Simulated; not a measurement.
**Ge (I4_1/amd): test of the smearing width, by script**

A script is to give a test of the smearing width; the system is Ge (I4_1/amd).

All numbers are computed with an electronic-structure code through its Python package. Level of theory: DFT PBEsol, plane waves, PAW.

### Step 1. Starting point

The structure is tetragonal, space group I4_1/amd (No. 141). Conventional cell: a = 5.149 Å, b = 5.149 Å, c = 2.795 Å, α = 90.00°, β = 90.00°, γ = 90.00°. Ge (site symmetry -4m2) is surrounded by 6 Ge at 2.67 to 2.79 Å.

ge.extxyz, read by the script:

```xyz
2
Lattice="-2.57448972 2.57448972 1.39741264 2.57448972 -2.57448972 1.39741264 2.57448972 2.57448972 -1.39741264" Properties=species:S:1:pos:R:3 pbc="T T T"
Ge    2.57448972    0.00000000    0.69870632
Ge    0.00000000    0.00000000    1.39741264
```

### Step 2. Script

Contents of smear_ge.py:

```python
import warnings

import dft as az
import pandas as pd


def main() -> None:
    warnings.simplefilter("ignore", az.DeckWarning)

    crystal = az.Crystal.from_extxyz("ge.extxyz")

    calc = (
        crystal.calculation()
        .basis(31 * az.Ry)
        .functional(az.Functional.PBESOL)
        .kpoints(13, 13, 13)
        .stress()
    )

    rows = []
    for value in [0.5, 0.3, 0.2, 0.1]:
        summary = calc.occupations("methfessel_paxton", width=value).run(threads=1).report
        rows.append((value, summary["free_energy_ev"] / len(summary["lattice"]["sites"]), summary["n_iterations"], sum(summary["stress_gpa"][i][i] for i in range(3)) / 3, summary["n_kpoints"]))

    table = pd.DataFrame(rows, columns=["width (eV)", "F/atom (eV)", "iterations", "P (GPa)", "k-points"])
    print(table.round(5).to_string(index=False))

    for row in rows[:-1]:
        shift = 1000 * (row[1] - rows[-1][1])
        print(f"{row[0]}: {shift:+.2f} meV/atom" + ("  (within 1 meV)" if abs(shift) < 1 else ""))


if __name__ == "__main__":
    main()
```

### Step 3. The run

Run with:

```sh
> python smear_ge.py
```

The log of the run:

```text
 width (eV)  F/atom (eV)  iterations  P (GPa)  k-points
        0.5  -4253.33222           6 -0.84622       196
        0.3  -4253.33304           6 -0.81841       196
        0.2  -4253.33336           6 -0.79660       196
        0.1  -4253.33340           6 -0.77866       196
0.5: +1.18 meV/atom
0.3: +0.36 meV/atom  (within 1 meV)
0.2: +0.05 meV/atom  (within 1 meV)
```

Run time: 27 s. Hardware: 1 thread of Arm Neoverse V2, shared host; peak memory 0.48 GiB.

### Step 4. What each run gave

From the records of these 4 runs:

| run | width (eV) | energy from run 4 (meV/atom) | the same at zero width (meV/atom) | pressure (GPa) | SCF cycles | CPU time (s) |
| --- | --- | --- | --- | --- | --- | --- |
| 1 | 0.5 | 1.18 | 0.65 | -0.85 | 6 | 6.7 |
| 2 | 0.3 | 0.36 | 0.06 | -0.82 | 6 | 6.5 |
| 3 | 0.2 | 0.05 | -0.04 | -0.80 | 6 | 6.5 |
| 4 | 0.1 | 0.00 | 0.00 | -0.78 | 6 | 6.5 |

Energies are free energies F = E - TS of the smeared occupations. 

### Step 5. Results

```
                              quantity           value
                         runs compared               4
       last run but one, from the last  +0.05 meV/atom
within 5 meV/atom of the last run from             0.5
```

In words: Going from 0.1 to 0.5 eV changes F by +1.2 meV an atom. This scheme is built to cancel the term in the square of the width, so the shifts stay small and are partly the mesh's error. The pressure moves from -0.78 to -0.85 GPa. Notes:
- The narrowest width needs the finest mesh, so the last row is no converged reference.
- Pressure is positive in compression.
- This isn't the structure that Ge takes at ambient conditions. Whether this is the phase that is stable at ambient conditions was not tested.
